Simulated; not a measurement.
# Sn: stress in a strained cell

Aim: deform Sn (zz strain of +1 %) and compute stress, forces and field gradients with LAPW, PAW and all-electron datasets made for the crystal.

Method: DFT LDA, scalar-relativistic.

### 1 Starting point

Symmetry: Fd-3m, No. 227, cubic system. The conventional cell has a = 6.491 Å, b = 6.491 Å, c = 6.491 Å, α = 90.00°, β = 90.00°, γ = 90.00°. Around Sn (site symmetry -43m) lie 4 Sn at 2.81 Å.

Coordinates:

```
Sn
1.0
     0.00000    3.24560    3.24560
     3.24560    0.00000    3.24560
     3.24560    3.24560    0.00000
Sn
2
Cartesian
  3.2456 3.2456 3.2456
  4.8684 4.8684 4.8684
```

Atoms are numbered in the order of the input: Sn1, Sn2.

### 2 The deformed structure

Space group Fd-3m before, I4_1/amd after.

### 3 Full-potential LAPW

The input, input.yaml:

```yaml
crystal:
  lattice:
    - [0.0, 3.2456, 3.278056]
    - [3.2456, 0.0, 3.278056]
    - [3.2456, 3.2456, 0.0]
  atoms:
    - { symbol: Sn, position: [0.5, 0.5, 0.5] }
    - { symbol: Sn, position: [0.75, 0.75, 0.75] }
kpoints:
  mp_grid: { grid: [9, 9, 9] }
  band_path:
    path:
      - [0.0, 0.0, 0.0]
      - [0.0, 0.5, 0.5]
      - [0.25, 0.75, 0.5]
      - [0.0, 0.5, 0.0]
      - [0.0, 0.0, 0.0]
      - [0.5, 0.5, 0.0]
      - [0.3725370062, 0.6274629938, 0.0]
      - [-0.3725370062, 0.3725370062, 0.0]
      - [0.0, 0.0, 0.0]
    npoints: 5
scf:
  occupations: { method: fermi_dirac, width: 0.03 }
hamiltonian:
  xc: lda
  pseudopotentials: { kind: all_electron, lapw: { basis_error: 0.00025 } }
output:
  forces: true
  stress: true
  eigenvalues: true
```

Command:

```
dft run input.yaml --threads 1 --pin off --max-ram 3072MiB --backend cpu --events-out ev --progress --plain --runs-dir out
```

The log of the run (excerpt; [...] marks lines left out):

```text
LAPW: plane waves up to 8.756 Å⁻¹, error target 2.5e-4 eV per atom; small_component_spin mean_spin; Sn in spheres of 1.410 Å, 22 of its electrons in bands, Dirac shells []
[...]
Pseudopotentials: kind: all_electron
Pseudopotential: Sn, LAPW, valence charge 22, Koelling and Harmon's equation, gaussian nucleus
Functional definition: SPW92
[...]
Crystal: 2 atoms, lattice volume = 69.062 Å³
Basis set: ecut = 292.08470101721565 eV, 757 PW (Γ), exchange–correlation at level 2
Bands: 27, of which v1, the nominal top of the filled ones, is band 22 counted from 1 (21 counted from 0)
Symmetry: 16 space group operations
Space group: I41/amd (ITA 141), of the structure as read, at distance tolerance 4.1e-5 Å
k-points: 75 of 729
[...]
SCF iter   1: F=—  HF=-335889.909261 eV  |F-HF|=—  |Δ(HF+E_count)|=         —  Δρ=1.81e-2  dr2=2.96e-1  ethr=6.68e-4  ⟨swp⟩=2.8  Hψ=13076  notcnv=0
[...]
the basis was enlarged: its passes take 199.4 KiB over the memory plan, 1 of 1 planned eigensolver slots
[...]
SCF iter   6: F=-335889.802877 eV  HF=-335889.802877 eV  |F-HF|=2.68e-9  |Δ(HF+E_count)|=   2.13e-7  Δρ=2.71e-6  dr2=3.75e-9  ethr=1.09e-9  ⟨swp⟩=2.0  Hψ=5629  notcnv=0
[...]
NSCF: frozen V_eff on 41 k-points
SCF converged after 6 iterations
Free energy (F): -335889.802877 eV
[...]
E sigma→0 (E₀):  -335889.802235 eV
Entropy (-TS):   -0.001284 eV (-0.642 meV/atom)
Fermi energy:    9.591566 eV
[...]
--- Forces (eV/Å), atoms counted from 1 ---
  atom   1  Sn     0.00000000     0.00000000     0.00000000
  atom   2  Sn     0.00000000     0.00000000     0.00000000
[...]
--- Stress (GPa, compression-positive) ---
       -0.664569       0.000000       0.000000
        0.000000      -0.664569      -0.000000
        0.000000      -0.000000      -0.953005
  P = ⅓ Tr σ = -0.7607 GPa (-7.607 kbar)
--- Band table (eV; the first three rows and the last of 75) ---
[...]
```

Run time: 40 s. Hardware: 1 thread of Arm Neoverse V1, shared host; peak memory 0.5 GiB.

This run gives: pressure -0.76 GPa; no gap.

### 4 Frozen-core PAW

The input, input.yaml:

```yaml
crystal:
  lattice:
    - [0.0, 3.2456, 3.278056]
    - [3.2456, 0.0, 3.278056]
    - [3.2456, 3.2456, 0.0]
  atoms:
    - { symbol: Sn, position: [0.5, 0.5, 0.5] }
    - { symbol: Sn, position: [0.75, 0.75, 0.75] }
kpoints:
  mp_grid: { grid: [9, 9, 9] }
scf:
  occupations: { method: fermi_dirac, width: 0.03 }
hamiltonian:
  xc: lda
  pseudopotentials: { kind: paw }
output:
  forces: true
  stress: true
  eigenvalues: true
  efg: { contact_densities: true }
  write_density: true
  write_potential: true
  elf: true
  volumetric_format: npy
```

Command:

```
dft run input.yaml --threads 1 --pin off --max-ram 3072MiB --backend cpu --events-out ev --progress --plain --runs-dir out
```

The log of the run (excerpt; [...] marks lines left out):

```text
Sn: output.efg is read without spin–orbit coupling, which moves field gradients at and beside such atoms by some per cent and up to a factor of two; PAW files take it under magnetization.noncollinear and magnetization.spin_orbit
[...]
Pseudopotentials: kind: paw
Pseudopotential: Sn, paw, valence charge 14, recommended cutoff 420 eV (normal)
Functional definition: SPW92
[...]
Crystal: 2 atoms, lattice volume = 69.062 Å³
Basis set: ecut = 420 eV, 1363 PW (Γ)
Bands: 18, of which v1, the nominal top of the filled ones, is band 14 counted from 1 (13 counted from 0)
Symmetry: 16 space group operations
Space group: I41/amd (ITA 141), of the structure as read, at distance tolerance 4.1e-5 Å
k-points: 75 of 729
[...]
SCF iter   1: F=—  HF=-11759.025991 eV  |F-HF|=—  |Δ(HF+E_count)|=         —  Δρ=6.06e-3  dr2=1.13e-2  ethr=1.77e-3  ⟨swp⟩=6.1  Hψ=7456  notcnv=0
[...]
  atom   1  Sn     0.00000000    -0.00000000     0.00000000
  atom   2  Sn    -0.00000000    -0.00000000     0.00000000
[...]
--- Stress (GPa, compression-positive) ---
       -0.667485       0.000000       0.000000
        0.000000      -0.667485       0.000000
        0.000000       0.000000      -0.955692
  P = ⅓ Tr σ = -0.7636 GPa (-7.636 kbar)
--- PAW observables at the nuclei: V_zz in 10²¹ V/m², potentials from the cell's mean, atoms counted from 1 ---
  atom   1  Sn V_zz =    -0.239701   η = 0.0000   by run symmetry: allowed
            electrostatic potential = -8170.468177 V   contact ρ = 1231453.030372 e/Å³
  atom   2  Sn V_zz =    -0.239701   η = 0.0000   by run symmetry: allowed
            electrostatic potential = -8170.468177 V   contact ρ = 1231453.030372 e/Å³
--- Band table (eV; the first three rows and the last of 75) ---
  k-point 0: bands = ["-14.2221", "-14.2221", "-14.2181", "-14.1614", "-14.1600", "-13.8614", "-13.8558", "-13.8558", "-13.8510", "-13.8475", "-3.2329", "6.4347", "7.4060", "7.4717", "7.4717", "9.4987", "9.4987", "9.5396"]
[...]
```

It took 7.6 s on 1 thread of Arm Neoverse V1, shared host; peak memory 0.39 GiB.

In short: pressure -0.76 GPa; no gap; Vzz Sn1 -0.24 (η = 0.00) (10²¹ V/m²).

The fields are shown in the conventional cell of this run's space group, carried over from its grid by interpolation.

Density in a lattice plane of the grid's cell (edges 4.59 and 6.56 Å, at 0.000 of the third edge), which holds Sn.

Ten even steps from ' ' (0.01 e/Å³) to '@' (16.39 e/Å³):
```
                                
                                
                                
                                
                                
                                
                                
....                          ..
**==..                      ..==
@@**::                      ::**
**==..                      ..==
....                          ..
              ......            
            ..==**==..          
            ::**@@**::          
            ..==**==..          
              ......            
                                
                                
                                
```
Columns run along the first of these edges and rows up along the second, over one cell in 16 and 20 even steps from the bottom left corner. Atoms in the plane (fractional): Sn at (0.00, 0.50), Sn at (0.50, 0.25).

ELF in the same plane.

Ten even steps from ' ' (0.00) to '@' (0.60):
```
          ....::::::....        
                ..              
..                              
::::....                  ....::
++++==--..              ..--==++
******++--..          ..--++****
++++++++++--..      ..--++++++++
----++++++++--......--++++++++--
    --++++**++--::--++**++++--  
    ..++**####**++**####**++..  
    --++##@@%%******%%@@##++--  
----++**@@@@**++++++**@@@@**++--
++++**@@@@**++------++**@@@@**++
**##%%@@##++--      --++##@@%%##
++**####**++::      ::++**####**
::--++**++++--      --++++**++--
....--++**++++==--==++++**++--..
    ..--++++++++++++++++++--..  
      ..--++**********++--..    
        ..--==++++++==--..      
```
Columns run along the first of these edges and rows up along the second, over one cell in 16 and 20 even steps from the bottom left corner. Atoms in the plane (fractional): Sn at (0.00, 0.50), Sn at (0.50, 0.25).

Both are smooth fields of the valence electrons: close to the nuclei they are not physical.

Maxima of ELF outside the ion cores: 0.63 on the Sn–Sn line, 1.4 Å from Sn.

### 5 Datasets made for this crystal

Changes to input.yaml since step 4:

```diff
@@ -14,3 +14,3 @@
   xc: lda
-  pseudopotentials: { kind: paw }
+  pseudopotentials: { kind: all_electron, datasets: crystal }
 output:
@@ -20,5 +20 @@
   efg: { contact_densities: true }
-  write_density: true
-  write_potential: true
-  elf: true
-  volumetric_format: npy
```

Command:

```
dft run input.yaml --threads 1 --pin off --max-ram 3072MiB --backend cpu --events-out ev --progress --plain --runs-dir out
```

The log of the run (excerpt; [...] marks lines left out):

```text
[...]
band count auto-derived: 19 (N_el = 28.0; filled up to band 14; 18 by the electrons, moments and atoms)
Sn: output.efg is read without spin–orbit coupling, which moves field gradients at and beside such atoms by some per cent and up to a factor of two; PAW files take it under magnetization.noncollinear and magnetization.spin_orbit
[...]
Pseudopotentials: kind: all_electron
Pseudopotential: Sn, paw, valence charge 14, recommended cutoff 240 eV (normal), Koelling and Harmon's equation, gaussian nucleus
Functional definition: SPW92
[...]
Crystal: 2 atoms, lattice volume = 69.062 Å³
Basis set: ecut = 240 eV, 569 PW (Γ)
Bands: 19, of which v1, the nominal top of the filled ones, is band 14 counted from 1 (13 counted from 0)
Symmetry: 16 space group operations
Space group: I41/amd (ITA 141), of the structure as read, at distance tolerance 4.1e-5 Å
k-points: 75 of 729
[...]
  atom   1  Sn     0.00000000     0.00000000     0.00000000
  atom   2  Sn     0.00000000     0.00000000     0.00000000
[...]
--- Stress (GPa, compression-positive) ---
       -0.664080       0.000000       0.000000
        0.000000      -0.664080       0.000000
        0.000000       0.000000      -0.952509
  P = ⅓ Tr σ = -0.7602 GPa (-7.602 kbar)
--- PAW observables at the nuclei: V_zz in 10²¹ V/m², potentials from the cell's mean, atoms counted from 1 ---
  atom   1  Sn V_zz =    -0.244605   η = 0.0000   by run symmetry: allowed
            electrostatic potential = -8166.449045 V   contact ρ = 1231335.503057 e/Å³
  atom   2  Sn V_zz =    -0.244605   η = 0.0000   by run symmetry: allowed
            electrostatic potential = -8166.449045 V   contact ρ = 1231335.503057 e/Å³
--- Band table (eV; the first three rows and the last of 75) ---
  k-point 0: bands = ["-11.8843", "-11.8843", "-11.8801", "-11.8233", "-11.8216", "-11.5226", "-11.5171", "-11.5171", "-11.5118", "-11.5085", "-0.9099", "8.7594", "9.7297", "9.7956", "9.7956", "11.8222", "11.8222"]
[...]
```

Run time: 11 s. Hardware: 1 thread of Arm Neoverse V1, shared host; peak memory 0.41 GiB.

Read from it: pressure -0.76 GPa; no gap; Vzz Sn1 -0.24 (η = 0.00) (10²¹ V/m²).

### 6 Side by side

Stress (GPa, compression positive):

```tsv
method	xx	yy	zz	yz	xz	xy
LAPW	-0.66	-0.66	-0.95	0.00	0.00	0.00
PAW	-0.67	-0.67	-0.96	0.00	0.00	0.00
crystal datasets	-0.66	-0.66	-0.95	0.00	0.00	0.00
```

```
          method  pressure (GPa)  Vzz Sn1 (10²¹ V/m²)  SCF cycles, all passes
            LAPW           -0.76                    –                       6
             PAW           -0.76                -0.24                       6
crystal datasets           -0.76                -0.24                       7
```

### 7 What came out

```
                                 quantity                                              value
                                 pressure  LAPW -0.76, PAW -0.76, crystal datasets -0.76 GPa
largest shear or deviatoric stress (LAPW)                                           0.19 GPa
```

In words: The largest part of the stress beyond the pressure is 0.19 GPa in size, in the zz component; the atoms are carried along and not relaxed. No run of the undeformed cell stands beside it, so the pressure holds what the given cell had before the change. PAW: stress within 0.01 GPa of LAPW. Crystal datasets: stress within 0.01 GPa of LAPW.
